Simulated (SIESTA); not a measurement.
ZrSe under changes of volume

One of the cells (20.111 Å³/atom); the others are scaled copies at fixed shape and fractional positions:

```
CELL_PARAMETERS angstrom
3.57759 0.00000 0.00000
-1.78879 3.09828 0.00000
0.00000 0.00000 3.62877
ATOMIC_POSITIONS crystal
Zr 0.00000 0.00000 0.00000
Se 0.33333 0.66667 0.50000
```

The cell comes from a database or a generator and needn't be the stable form of this composition.

| Item | Value |
| --- | --- |
| Program | SIESTA 5.4.2 |
| Functional | LDA |
| Potentials or basis | PseudoDojo 0.4 standard (LDA files) |
| Basis | DZP (energy shift 0.003 Ry; two zetas on semicore shells) |
| Grid cutoff | 800 Ry |
| Energy shift | 0.003 Ry |
| k mesh | 9 × 9 × 7 |
| Occupations | fermi-dirac, width 0.05 eV |
| Spin | no spin polarisation |

```tsv
volume (Å³/atom)	energy over the lowest point (meV/atom)	pressure (GPa)
18.905	6.37	4.2
19.307	0.00	1.0
19.709	?	?
20.111	9.11	-4.4
20.514	23.02	-6.6
20.916	42.19	-8.6
21.318	66.03	-10.3
```

Task: What does the run at 19.709 Å³/atom give?

Result: Energy over the lowest point 1.17 meV/atom; pressure -1.8 GPa.

Worked out: A Birch-Murnaghan fit of order 3 (a polynomial in V^(-2/3)) to the other rows has its minimum at 19.44 Å³/atom with B0 = V·E''(V) = 140 GPa and B' = 4.8 at fixed shape and positions, which overstates the stiffness. It gives 1.20 meV/atom at 19.709 Å³/atom, against the run's 1.17, and -dE/dV = -1.9 GPa, against -1.8.

Energies are extrapolated to zero smearing.

Caveats: the basis of atomic orbitals isn't converged, which shifts pressures, moduli and gaps.

Time and hardware: 7 timed runs behind this (LDA single point; inputs of 2 atoms) took 52 to 63 s of wall time each (median 57 s), on one thread of Arm Neoverse V1. Launch command of the longest: `siesta < ZrSe.fdf > ZrSe.out 2>&1`. The hosts were shared with other jobs, which can slow a run.
